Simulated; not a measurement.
# SnO₂: a line through an energy map, part 3 of 3

One line of a two-coordinate grid on SnO2 (R3m, No. 160; 12 atoms in the cell): amplitude of mode 3 (40i cm⁻¹) is varied, at amplitude of mode 1 (109i cm⁻¹) = −0.112 Å.

DFT LDA+D3(BJ), scalar-relativistic, plane waves, PAW. The steps go on from the part before.

### 10 Point (−0.112 Å, 0.039 Å)

Contents of input.yaml:

```yaml
crystal:
  lattice:
    - [3.5575294445, 2.0539405825, 2.9070862415]
    - [-3.5575294445, 2.0539405825, 2.9070862415]
    - [0.0, -4.1078811649, 2.9070862415]
  atoms:
    - { symbol: Sn, position: [0.864554227, 0.8644506049, 0.8645024149] }
    - { symbol: Sn, position: [0.3625526842, 0.3669904332, 0.8648351198] }
    - { symbol: Sn, position: [0.3669675415, 0.8648538959, 0.3625728858] }
    - { symbol: Sn, position: [0.8648163431, 0.3625755756, 0.3669702319] }
    - { symbol: O, position: [0.1373194277, 0.5746535148, 0.5770358845] }
    - { symbol: O, position: [0.5877465973, 0.1591537434, 0.5853638014] }
    - { symbol: O, position: [0.5961307718, 0.5662693395, 0.148236802] }
    - { symbol: O, position: [0.6226972885, 0.6542360295, 0.6384669716] }
    - { symbol: O, position: [0.1380544315, 0.1592373611, 0.1486461063] }
    - { symbol: O, position: [0.1010610624, 0.0808880671, 0.6388672691] }
    - { symbol: O, position: [0.1120286109, 0.654282031, 0.0854134799] }
    - { symbol: O, position: [0.6234518961, 0.0699205207, 0.0965350333] }
basis:
  ecutwfc: 520.0
kpoints:
  mp_grid: { grid: [6, 6, 6] }
hamiltonian:
  xc: lda
  pseudopotentials: { kind: paw, paw: { folder: soft_1 } }
  dispersion: d3bj
scf:
  occupations: { method: gaussian, width: 0.05 }
output:
  forces: true
  stress: true
  eigenvalues: true
```

Command:

```
dft run input.yaml --threads 4 --pin off --max-ram 8192MiB --backend cpu --events-out ev --progress --plain --runs-dir out
```

The log of the run (excerpt; [...] marks lines left out):

```text
[...]
SCF converged after 8 iterations
Free energy (F): -27962.045435 eV
[...]
E sigma→0 (E₀):  -27962.045435 eV
Fermi energy:    11.806736 eV
[...]
--- Forces (eV/Å), atoms counted from 1 ---
  atom   1  Sn     0.00197202    -0.04549967     0.00120377
  atom   2  Sn    -0.01220545     0.01261133     0.01414199
  atom   3  Sn    -0.07981170    -0.19387236    -0.02324712
[...]
  atom   5  O     -0.02617935    -0.11729937     0.12010074
  atom   6  O      0.02718387    -0.09166260     0.12813030
  atom   7  O     -0.03171408     0.21459341    -0.14517492
  atom   8  O     -0.02314751    -0.06716980     0.00260260
[...]
--- Stress (GPa, compression-positive) ---
        0.915834      -2.234850      -3.078564
       -2.234850       0.378276       0.669504
       -3.078564       0.669504       0.517882
  P = ⅓ Tr σ = 0.6040 GPa (6.040 kbar)
--- Band table (eV; the first three rows and the last of 112) ---
[...]
```

Wall time 15 s (4 threads of Intel Xeon 6975P-C (Granite Rapids), shared host); peak memory 1.1 GiB.

Energy on the map's scale: −12.0 meV.

### 11 Point (−0.112 Å, 0.059 Å)

Contents of input.yaml:

```yaml
crystal:
  lattice:
    - [3.5575294445, 2.0539405825, 2.9070862415]
    - [-3.5575294445, 2.0539405825, 2.9070862415]
    - [0.0, -4.1078811649, 2.9070862415]
  atoms:
    - { symbol: Sn, position: [0.864554227, 0.8644506049, 0.8645024149] }
    - { symbol: Sn, position: [0.3614504291, 0.3680926882, 0.8648351198] }
    - { symbol: Sn, position: [0.3680697966, 0.8648538959, 0.3614706308] }
    - { symbol: Sn, position: [0.8648163431, 0.3614733205, 0.3680724869] }
    - { symbol: O, position: [0.1373194277, 0.5767448704, 0.574944529] }
    - { symbol: O, position: [0.5856552417, 0.1591537434, 0.587455157] }
    - { symbol: O, position: [0.5982221274, 0.564177984, 0.148236802] }
    - { symbol: O, position: [0.6226972885, 0.6542360295, 0.6384669716] }
    - { symbol: O, position: [0.1380544315, 0.1592373611, 0.1486461063] }
    - { symbol: O, position: [0.0983063417, 0.0836427878, 0.6388672691] }
    - { symbol: O, position: [0.1147833316, 0.654282031, 0.0826587592] }
    - { symbol: O, position: [0.6234518961, 0.0671658, 0.099289754] }
basis:
  ecutwfc: 520.0
kpoints:
  mp_grid: { grid: [6, 6, 6] }
hamiltonian:
  xc: lda
  pseudopotentials: { kind: paw, paw: { folder: soft_1 } }
  dispersion: d3bj
scf:
  occupations: { method: gaussian, width: 0.05 }
output:
  forces: true
  stress: true
  eigenvalues: true
```

Command:

```
dft run input.yaml --threads 4 --pin off --max-ram 8192MiB --backend cpu --events-out ev --progress --plain --runs-dir out
```

The log of the run (excerpt; [...] marks lines left out):

```text
Warning: <dir> the record states the generating functional pbe (its physics header spells it `PBE`), which answers neither for hamiltonian.xc's functional nor for the lda family's — results may be inconsistent (PPs are generated against a specific XC)
[...]
Warning: the engine holds no damping parameters fitted to this dispersion correction and functional, so the run takes those fitted to pbe (hamiltonian.dispersion, under Limitations)
Warning: RAYON_NUM_THREADS=4 ignored (pool sized by the plan → 4); use --threads N
[...]
[... 2 set-up lines as earlier in the session ...]
[...]
--- Forces (eV/Å), atoms counted from 1 ---
  atom   1  Sn     0.00155150    -0.06820090     0.00174916
  atom   2  Sn    -0.01293368     0.03110155     0.01764863
  atom   3  Sn    -0.10575647    -0.31068715    -0.04363005
  atom   4  Sn     0.10691102    -0.22300407    -0.00931629
  atom   5  O     -0.03248512    -0.09924063     0.12300835
  atom   6  O      0.03570906    -0.06411658     0.13090389
  atom   7  O     -0.05152322     0.24359998    -0.17610934
  atom   8  O     -0.02168849    -0.06790810     0.00587293
[...]
--- Stress (GPa, compression-positive) ---
        0.989113      -2.216978      -3.054502
       -2.216978       0.605323       0.712696
       -3.054502       0.712696       0.526480
  P = ⅓ Tr σ = 0.7070 GPa (7.070 kbar)
--- Band table (eV; the first three rows and the last of 112) ---
[...]
```

Run time: 15 s. Hardware: 4 threads of Intel Xeon 6975P-C (Granite Rapids), shared host; peak memory 1.1 GiB.

Energy on the map's scale: −8.0 meV.

### 12 Grid point (−0.112 Å, 0.078 Å)

Contents of input.yaml:

```yaml
crystal:
  lattice:
    - [3.5575294445, 2.0539405825, 2.9070862415]
    - [-3.5575294445, 2.0539405825, 2.9070862415]
    - [0.0, -4.1078811649, 2.9070862415]
  atoms:
    - { symbol: Sn, position: [0.864554227, 0.8644506049, 0.8645024149] }
    - { symbol: Sn, position: [0.360348174, 0.3691949433, 0.8648351198] }
    - { symbol: Sn, position: [0.3691720517, 0.8648538959, 0.3603683757] }
    - { symbol: Sn, position: [0.8648163431, 0.3603710655, 0.369174742] }
    - { symbol: O, position: [0.1373194277, 0.5788362259, 0.5728531734] }
    - { symbol: O, position: [0.5835638862, 0.1591537434, 0.5895465125] }
    - { symbol: O, position: [0.600313483, 0.5620866284, 0.148236802] }
    - { symbol: O, position: [0.6226972885, 0.6542360295, 0.6384669716] }
    - { symbol: O, position: [0.1380544315, 0.1592373611, 0.1486461063] }
    - { symbol: O, position: [0.095551621, 0.0863975085, 0.6388672691] }
    - { symbol: O, position: [0.1175380523, 0.654282031, 0.0799040385] }
    - { symbol: O, position: [0.6234518961, 0.0644110793, 0.1020444747] }
basis:
  ecutwfc: 520.0
kpoints:
  mp_grid: { grid: [6, 6, 6] }
hamiltonian:
  xc: lda
  pseudopotentials: { kind: paw, paw: { folder: soft_1 } }
  dispersion: d3bj
scf:
  occupations: { method: gaussian, width: 0.05 }
output:
  forces: true
  stress: true
  eigenvalues: true
```

Command:

```
dft run input.yaml --threads 4 --pin off --max-ram 8192MiB --backend cpu --events-out ev --progress --plain --runs-dir out
```

The log of the run (excerpt; [...] marks lines left out):

```text
Warning: <dir> the record states the generating functional pbe (its physics header spells it `PBE`), which answers neither for hamiltonian.xc's functional nor for the lda family's — results may be inconsistent (PPs are generated against a specific XC)
[...]
Warning: the engine holds no damping parameters fitted to this dispersion correction and functional, so the run takes those fitted to pbe (hamiltonian.dispersion, under Limitations)
Warning: RAYON_NUM_THREADS=4 ignored (pool sized by the plan → 4); use --threads N
[...]
[... 2 set-up lines as earlier in the session ...]
[...]
--- Forces (eV/Å), atoms counted from 1 ---
  atom   1  Sn     0.00099038    -0.09054403     0.00257356
  atom   2  Sn    -0.00708375     0.05766009     0.01818238
  atom   3  Sn    -0.12572168    -0.44371318    -0.07135306
  atom   4  Sn     0.12835334    -0.29647302    -0.00745418
  atom   5  O     -0.04045754    -0.08160649     0.12409400
  atom   6  O      0.04688543    -0.03904619     0.12876405
  atom   7  O     -0.07431725     0.27494934    -0.21019709
  atom   8  O     -0.01820323    -0.06870195     0.01059495
[...]
--- Stress (GPa, compression-positive) ---
        1.118544      -2.180882      -3.028738
       -2.180882       0.899598       0.756270
       -3.028738       0.756270       0.539295
  P = ⅓ Tr σ = 0.8525 GPa (8.525 kbar)
--- Band table (eV; the first three rows and the last of 112) ---
[...]
```

Run time: 15 s. Hardware: 4 threads of Intel Xeon 6975P-C (Granite Rapids), shared host; peak memory 1.1 GiB.

Energy on the map's scale: −1.6 meV.

### 13 Grid point (−0.112 Å, 0.098 Å)

Contents of input.yaml:

```yaml
crystal:
  lattice:
    - [3.5575294445, 2.0539405825, 2.9070862415]
    - [-3.5575294445, 2.0539405825, 2.9070862415]
    - [0.0, -4.1078811649, 2.9070862415]
  atoms:
    - { symbol: Sn, position: [0.864554227, 0.8644506049, 0.8645024149] }
    - { symbol: Sn, position: [0.359245919, 0.3702971984, 0.8648351198] }
    - { symbol: Sn, position: [0.3702743068, 0.8648538959, 0.3592661206] }
    - { symbol: Sn, position: [0.8648163431, 0.3592688104, 0.3702769971] }
    - { symbol: O, position: [0.1373194277, 0.5809275815, 0.5707618178] }
    - { symbol: O, position: [0.5814725306, 0.1591537434, 0.5916378681] }
    - { symbol: O, position: [0.6024048385, 0.5599952728, 0.148236802] }
    - { symbol: O, position: [0.6226972885, 0.6542360295, 0.6384669716] }
    - { symbol: O, position: [0.1380544315, 0.1592373611, 0.1486461063] }
    - { symbol: O, position: [0.0927969004, 0.0891522292, 0.6388672691] }
    - { symbol: O, position: [0.120292773, 0.654282031, 0.0771493178] }
    - { symbol: O, position: [0.6234518961, 0.0616563586, 0.1047991954] }
basis:
  ecutwfc: 520.0
kpoints:
  mp_grid: { grid: [6, 6, 6] }
hamiltonian:
  xc: lda
  pseudopotentials: { kind: paw, paw: { folder: soft_1 } }
  dispersion: d3bj
scf:
  occupations: { method: gaussian, width: 0.05 }
output:
  forces: true
  stress: true
  eigenvalues: true
```

Command:

```
dft run input.yaml --threads 4 --pin off --max-ram 8192MiB --backend cpu --events-out ev --progress --plain --runs-dir out
```

The log of the run (excerpt; [...] marks lines left out):

```text
[...]
SCF converged after 8 iterations
Free energy (F): -27962.025752 eV
[...]
E sigma→0 (E₀):  -27962.025752 eV
Fermi energy:    11.819461 eV
[...]
--- Forces (eV/Å), atoms counted from 1 ---
  atom   1  Sn     0.00029977    -0.11241436     0.00370006
  atom   2  Sn     0.00772296     0.09222584     0.01522356
  atom   3  Sn    -0.14132779    -0.59618262    -0.10687447
[...]
  atom   5  O     -0.04995104    -0.06464644     0.12337757
  atom   6  O      0.06078480    -0.01628283     0.12180597
  atom   7  O     -0.10016229     0.30855081    -0.24732593
  atom   8  O     -0.01272059    -0.06955040     0.01677870
[...]
--- Stress (GPa, compression-positive) ---
        1.305674      -2.126683      -3.001534
       -2.126683       1.263403       0.801388
       -3.001534       0.801388       0.557598
  P = ⅓ Tr σ = 1.0422 GPa (10.422 kbar)
--- Band table (eV; the first three rows and the last of 112) ---
[...]
```

Run time: 16 s. Hardware: 4 threads of Intel Xeon 6975P-C (Granite Rapids), shared host; peak memory 1.1 GiB.

On the map this point reads 7.7 meV.

### 14 What came out

This closing draws on all 3 parts.

| amplitude of mode 3 (40i cm⁻¹), largest displacement (Å) | step | energy (meV) | slope (meV per Å) | pressure (GPa) | band gap on the k-mesh (eV) | largest force on an atom (eV/Å) |
| --- | --- | --- | --- | --- | --- | --- |
| −0.098 | 3 | 7.9 | −567 | 1.04 | 0.990 | 0.59 |
| −0.078 | 5 | −1.4 | −394 | 0.85 | 0.975 | 0.45 |
| −0.059 | 6 | −7.8 | −261 | 0.71 | 0.963 | 0.32 |
| −0.039 | – | −11.8 | −158 | 0.60 | 0.954 | 0.24 |
| −0.020 | 7 | −14.1 | −75 | 0.54 | 0.948 | 0.21 |
| 0.000 | 8 | −14.8 | −2 | 0.52 | 0.947 | 0.19 |
| 0.020 | 9 | −14.2 | 71 | 0.54 | 0.949 | 0.22 |
| 0.039 | 10 | −12.0 | 155 | 0.60 | 0.954 | 0.26 |
| 0.059 | 11 | −8.0 | 259 | 0.71 | 0.964 | 0.33 |
| 0.078 | 12 | −1.6 | 393 | 0.85 | 0.976 | 0.47 |
| 0.098 | 13 | 7.7 | 568 | 1.04 | 0.992 | 0.62 |

Energies count from the relaxed high-symmetry cell. Rows without a step come from runs not printed here or follow by symmetry. Slopes come from the forces (and the stress, where the cell changes), not from differences of energies.

```
                                                                    run        outcome
step 4, run with spin_polarized true, ecutwfc left out (against step 3)  +3.5 meV/atom
```

**Reading.** Of the points computed the energy is lowest at 0.000 Å, −14.8 meV from the zero. A fit to energies and slopes at the lowest point and its two neighbours puts the minimum at 0.0005 Å, with a curvature of about 3600 meV per Å². The highest point computed, at −0.098 Å, lies 22.7 meV above the lowest. This is one cut through a surface in two coordinates; it holds the lowest point sampled, which need not be a minimum. The reference is no minimum along the unstable mode, and wells on the map were not tested along the other modes.

These are semilocal Kohn-Sham gaps, which aren't the measured quantity. Such gaps usually fall short of the measured ones. Spin-orbit coupling is left out, though the cell holds Sn; it can move the gap.
